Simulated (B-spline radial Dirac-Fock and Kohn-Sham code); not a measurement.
# Am¹⁴⁺: core levels and X-ray properties

What does theory give for Am¹⁴⁺? The session works out its X-ray form factor and Compton profile and the binding energy of each subshell.

Program: B-spline radial Dirac-Fock and Kohn-Sham code, version 2. Model: a free atom or ion on a radial basis; each step names its model. All values are calculated, but those marked as tabulated.

## (1) The system

The Am¹⁴⁺ ion, [Xe] 4f14 5d10 6s2 6p1.

- nuclear charge: 95
- electrons: 81
- mass number: 243
- nuclear rms radius: 5.9048 fm

Outer shells as boxes (Hund's rule, for the drawing alone; heavy ions are jj-coupled, and the calculation averages over the configuration):

```
[Xe] core
4f [↑↓][↑↓][↑↓][↑↓][↑↓][↑↓][↑↓]
5d [↑↓][↑↓][↑↓][↑↓][↑↓]
6s [↑↓]
6p [↑ ][  ][  ]
```

## (2) X-ray scattering functions

Model: Dirac-Fock average of configuration, finite nucleus; form factor of the spherical density, Waller-Hartree incoherent function, impulse-approximation Compton profiles.

Recorded inputs:

```ini
task = scatter
Z = 95
charge = 14
configuration = 1s2 2s2 2p6 3s2 3p6 3d10 4s2 4p6 4d10 4f14 5s2 5p6 5d10 6s2 6p1
mass_number = 243
rms_radius = 5.9048  # fm
s = [0.0, 0.09, 0.11, 0.13, 0.15, 0.18, 0.21, 0.25, 0.29, 0.35, 0.41, 0.49, 0.58, 0.68, 0.81, 0.96, 1.13, 1.34, 1.58, 1.87, 2.22, 2.62, 3.1]  # 1/A
pz = [0, 0.1, 0.2, 0.3, 0.4, 0.5, 0.6, 0.8, 1.0, 1.2, 1.4, 1.6, 1.8, 2.0, 2.5, 3.0, 4.0, 5.0, 7.0, 10.0, 15.0, 20.0, 30.0, 40.0, 60.0, 100.0]  # a.u.
photon_energy = [1000, 5000, 8047.8, 10000, 50000, 200000, 500000, 1000000]  # eV
```

From the run's result record (rounded, not every field):

```text
{
  "status": "converged",
  "form_factor [e]": [81.0, 79.789, 79.208, 78.526, 77.749, 76.425, 74.936, 72.748, 70.394, 66.697, 62.968, 58.178, 53.239, 48.406, 43.094, 38.08, 33.441, 28.725, 24.286, 20.106, 16.664, 14.279, 12.395],
  "incoherent": [6.4811e-11, 1.155, 1.6865, 2.2934, 2.962, 4.0513, 5.2065, 6.789, 8.3666, 10.661, 12.857, 15.672, 18.733, 21.995, 25.981, 30.213, 34.449, 38.762, 42.765, 46.905, 51.308, 55.704, 60.023],
  "compton_total [1/a.u.]": [6.235, 6.2266, 6.2018, 6.1612, 6.1064, 6.0389, 5.9608, 5.7817, 5.5868, 5.3908, 5.2027, 5.0255, 4.8567, 4.6913, 4.2597, 3.7902, 2.9366, 2.4017, 1.8106, 1.1355, 0.56293, 0.32445, 0.13237, 0.064106, 0.02119, 0.005119],
  "shells": ["1s1/2", "2s1/2", "2p1/2", "2p3/2", "3s1/2", "3p1/2", "3p3/2", "3d3/2", "3d5/2", "4s1/2", "4p1/2", "4p3/2", "4d3/2", "4d5/2", "4f5/2", "4f7/2", "5s1/2", "5p1/2", "5p3/2", "5d3/2", "5d5/2", "6s1/2", "6p1/2", "6p3/2"],
  "occupation": [2.0, 2.0, 2.0, 4.0, 2.0, 2.0, 4.0, 4.0, 6.0, 2.0, 2.0, 4.0, 4.0, 6.0, 6.0, 8.0, 2.0, 2.0, 4.0, 4.0, 6.0, 2.0, 0.33333, 0.66667],
  "mean_momentum [a.u.]": [118.59, 42.087, 54.447, 42.921, 20.746, 24.662, 21.21, 25.488, 24.472, 11.137, 12.548, 11.131, 12.545, 12.128, 13.314, 13.112, 5.7331, 6.1778, 5.5664, 5.8291, 5.65, 3.1935, 3.3598, 3.1074],
  "r2 [bohr^2]": 20.689,
  "r_inverse [1/bohr]": 824.87,
  "r1 [bohr]": 30.504,
  "coherent [b]": [4312.0, 3400.6, 2623.5, 2231.8, 325.6, 32.419, 6.0629, 1.6099],
  "incoherent_cross_section [b]": [0.3133, 4.8413, 8.47, 10.602, 28.976, 29.642, 22.606, 16.857],
  "radial_jk": {
    "6p": {"j0": [1.0, 0.88661, 0.83455, 0.77532, 0.71045, 0.60615, 0.49843, 0.35851, 0.23241, 0.084688, -0.0051902, -0.044973, -0.022601, 0.022578, 0.050181, 0.03356, 0.0028894, -0.0079427, 0.0028841, 0.011568, 0.0071935, 0.00030335, -0.00048819], "j2": [0.0, 0.044416, 0.064128, 0.085975, 0.10912, 0.14436, 0.17769, 0.21479, 0.23938, 0.24806, 0.2245, 0.15988, 0.077288, 0.011986, -0.012901, 0.0064694, 0.028009, 0.024276, 0.0059539, -0.0028095, 0.0020759, 0.0065644, 0.0043682], "r2": 1.9927, "r4": 5.3586, "r6": 17.971}
  }
}
```

Form factor and incoherent function, every second point:

```
s (1/Å)  f (e)  f / N   S(s)
      0  81.00  1.000      0
  0.110  79.21  0.978  1.687
  0.150  77.75  0.960  2.962
  0.210  74.94  0.925  5.206
  0.290  70.39  0.869  8.367
  0.410  62.97  0.777  12.86
  0.580  53.24  0.657  18.73
  0.810  43.09  0.532  25.98
   1.13  33.44  0.413  34.45
   1.58  24.29  0.300  42.77
   2.22  16.66  0.206  51.31
   3.10  12.39  0.153  60.02
```

## (3) Binding energies

Model: Dirac-Fock average of configuration, Delta-SCF, finite nucleus, first-order Breit with its frequency dependence, self-energy and vacuum polarisation.

Recorded inputs:

```ini
task = binding
```

From the run's result record (rounded, not every field):

```text
{
  "status": "converged",
  "shells": ["K", "L1", "L2", "L3", "M1", "M2", "M3", "M4", "M5", "N1", "N2", "N3", "N4", "N5", "N6", "N7", "O1", "O2", "O3", "O4", "O5", "P1", "P2,3"],
  "total_energy_parts [Ha]": [-30430.3405, 47.271583, -4.96618255, -1.17516148, 39.0115037, -9.65482446],
  "koopmans [eV]": [126163.0, 24256.5, 23399.9, 18901.0, 6465.77, 6075.76, 5020.08, 4410.46, 4201.8, 1912.55, 1733.6, 1449.85, 1165.84, 1113.84, 739.012, 725.256, 634.707, 559.708, 487.804, 372.322, 360.858, 268.29, 229.607],
  "dirac_coulomb [eV]": [126063.0, 24199.1, 23336.4, 18844.2, 6436.03, 6044.32, 4992.3, 4378.88, 4171.41, 1901.52, 1722.37, 1440.41, 1156.06, 1104.58, 728.808, 715.331, 632.238, 557.328, 485.959, 370.71, 359.39, 267.942, 229.385],
  "gaunt [eV]": [-594.841, -73.5975, -123.803, -77.147, -14.7804, -24.7721, -14.9452, -11.0383, -7.76821, -3.48207, -5.9209, -3.22345, -1.88636, -1.0968, 0.0090815, 0.369561, -0.834321, -1.37455, -0.702178, -0.294415, -0.130552, -0.248325, -0.280244],
  "retardation [eV]": [43.4261, 6.98106, 12.0717, 12.2026, 1.49819, 2.41256, 2.42879, 1.1933, 1.14575, 0.380964, 0.602086, 0.571744, 0.201644, 0.19348, -0.0619958, -0.0612973, 0.0925527, 0.139625, 0.136719, 0.0341503, 0.0345663, 0.0275283, 0.0433708],
  "breit_frequency [eV]": [14.3179, -1.18348, -0.541353, 6.50943, -0.316735, -0.546229, 1.3967, -0.103472, 0.0453031, -0.0956421, -0.17426, 0.364715, -0.0425754, -0.00208647, -0.031703, -0.024754, -0.0274174, -0.0481274, 0.0905002, -0.0114307, -0.00231172, -0.00936254, 0.0137194],
  "self_energy [eV]": [-389.342, -65.0435, -6.70918, -6.00151, -15.267, -1.95795, -1.59228, 0.971611, 0.447164, -4.09983, -0.430789, -0.340874, 0.311497, 0.182022, 0.283379, 0.231514, -1.04782, -0.0703972, -0.0515156, 0.100426, 0.0694044, -0.31708, -0.0134547],
  "vacuum_polarisation [eV]": [101.893, 16.4965, 2.17086, -0.486852, 3.8774, 0.561668, -0.155982, -0.176229, -0.163898, 1.05011, 0.140124, -0.0577741, -0.0597606, -0.0563086, -0.0465108, -0.0453608, 0.270127, 0.0279463, -0.0221299, -0.020105, -0.0188037, 0.0821896, -0.00278625],
  "binding [eV]": [125238.0, 24082.7, 23219.6, 18779.3, 6411.04, 6020.02, 4979.43, 4369.73, 4165.12, 1895.28, 1716.58, 1437.73, 1154.58, 1103.8, 728.961, 715.801, 630.691, 556.003, 485.411, 370.519, 359.342, 267.476, 229.145],
  "mean_radius [bohr]": [0.0130157, 0.0537742, 0.0433962, 0.0540054, 0.140071, 0.13146, 0.150415, 0.129649, 0.135202, 0.303351, 0.301321, 0.337049, 0.332491, 0.34317, 0.329647, 0.334819, 0.623606, 0.645012, 0.713846, 0.772053, 0.794647, 1.20054, 1.37732]
}
```

total_energy_parts: Dirac-Coulomb, Gaunt, retardation, frequency dependence, self-energy, vacuum polarisation. 

Each level as Koopmans' value plus corrections (eV):

```csv
level,-ε,relaxation,Breit,QED,binding
K,126163.5,-100.66,-537.10,-287.45,125238.3
L1,24256.5,-57.43,-67.80,-48.55,24082.7
L2,23399.9,-63.53,-112.27,-4.54,23219.6
L3,18901.0,-56.77,-58.43,-6.49,18779.3
M1,6465.8,-29.74,-13.60,-11.39,6411.0
M2,6075.8,-31.44,-22.91,-1.40,6020.0
M3,5020.1,-27.77,-11.12,-1.75,4979.4
M4,4410.5,-31.58,-9.95,0.80,4369.7
M5,4201.8,-30.39,-6.58,0.28,4165.1
N1,1912.5,-11.03,-3.20,-3.05,1895.3
N2,1733.6,-11.24,-5.49,-0.29,1716.6
N3,1449.9,-9.44,-2.29,-0.40,1437.7
N4,1165.8,-9.78,-1.73,0.25,1154.6
N5,1113.8,-9.26,-0.91,0.13,1103.8
N6,739.0,-10.20,-0.08,0.24,729.0
N7,725.3,-9.93,0.28,0.19,715.8
O1,634.7,-2.47,-0.77,-0.78,630.7
O2,559.7,-2.38,-1.28,-0.04,556.0
O3,487.8,-1.84,-0.47,-0.07,485.4
O4,372.3,-1.61,-0.27,0.08,370.5
O5,360.9,-1.47,-0.10,0.05,359.3
P1,268.3,-0.35,-0.23,-0.23,267.5
"P2,3",229.6,-0.22,-0.22,-0.02,229.1
```

## (4) Results

```
                             quantity         value
     rms radius of the electron cloud    0.505 bohr
                form factor halves at      0.89 1/Å
              Compton profile at zero  6.235 1/a.u.
         deepest level listed, K (1s)   125238.3 eV
               least bound, P2,3 (6p)      229.1 eV
ionisation energy, NIST (theoretical)    242.000 eV
```

In words: f falls from 81 to half of that at s = 0.89 1/Å. Incoherent scattering outweighs coherent from 500 keV on, among the energies asked. For K (1s), relaxation takes off 101 eV, Breit terms shift it by -537.10 and QED by -287.45 eV. NIST's ionisation energy differs by +12.85 eV from the least binding energy; the calculation averages open shells over their j components and terms. The Hartree-Fock and Dirac-Fock values hold no electron correlation.
